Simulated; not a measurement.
EuNi3 under changes of volume

One of the cells (14.692 Å³/atom); the others are scaled copies at fixed shape and fractional positions:

```xyz
4
Lattice="3.8879 0.0000 0.0000 0.0000 3.8879 0.0000 0.0000 0.0000 3.8879" Properties=species:S:1:pos:R:3 pbc="T T T"
Eu    0.0000    0.0000    0.0000
Ni    1.9440    0.0000    1.9440
Ni    0.0000    1.9440    1.9440
Ni    1.9440    1.9440    0.0000
```

The cell comes from a database or a generator and needn't be the stable form of this composition.

```yaml
Program: an electronic-structure code
Functional: PBE
Potentials_or_basis: built-in PAW
Cutoff: "420 eV (not typed: the program's choice for these potentials)"
k_mesh: 7 × 7 × 7
Occupations: fermi-dirac, width 0.05 eV
Spin: collinear spin, ferromagnetic start
Starting_moments: "[7.0, 1.0, 1.0, 1.0] μB"
```

| volume (Å³/atom) | energy over the lowest point (meV/atom) | pressure (GPa) |
| --- | --- | --- |
| 13.811 | ? | ? |
| 14.105 | 13.47 | 6.1 |
| 14.399 | 4.77 | 3.6 |
| 14.692 | 0.43 | 1.4 |
| 14.986 | 0.00 | -0.6 |
| 15.280 | 3.05 | -2.4 |
| 15.574 | 9.21 | -4.0 |

What does the run at 13.811 Å³/atom give?

Energy over the lowest point 27.08 meV/atom; pressure 9.0 GPa.

Worked out: A Birch-Murnaghan fit of order 3 (a polynomial in V^(-2/3)) to the other rows has its minimum at 14.87 Å³/atom with B0 = V·E''(V) = 100 GPa and B' = 4.7. It gives 27.09 meV/atom at 13.811 Å³/atom, against the run's 27.08, and -dE/dV = 8.9 GPa, against 9.0.

Energies are extrapolated to zero smearing.

Caveats: without U or exact exchange the f levels are misplaced, which can close gaps and shift moments and volumes; the starting moments weren't kept.

Timing: 7 timed runs behind this (PBE single point; inputs of 4 atoms) needed 19 to 25 s of wall time each (median 22 s), on 2 threads of AMD EPYC 7571. Launch command: `dft run input.yaml --threads 2 --pin off --max-ram 5120MiB --backend cpu --events-out ev --progress --plain --runs-dir out`. The hosts were shared with other jobs. The program was a development build.
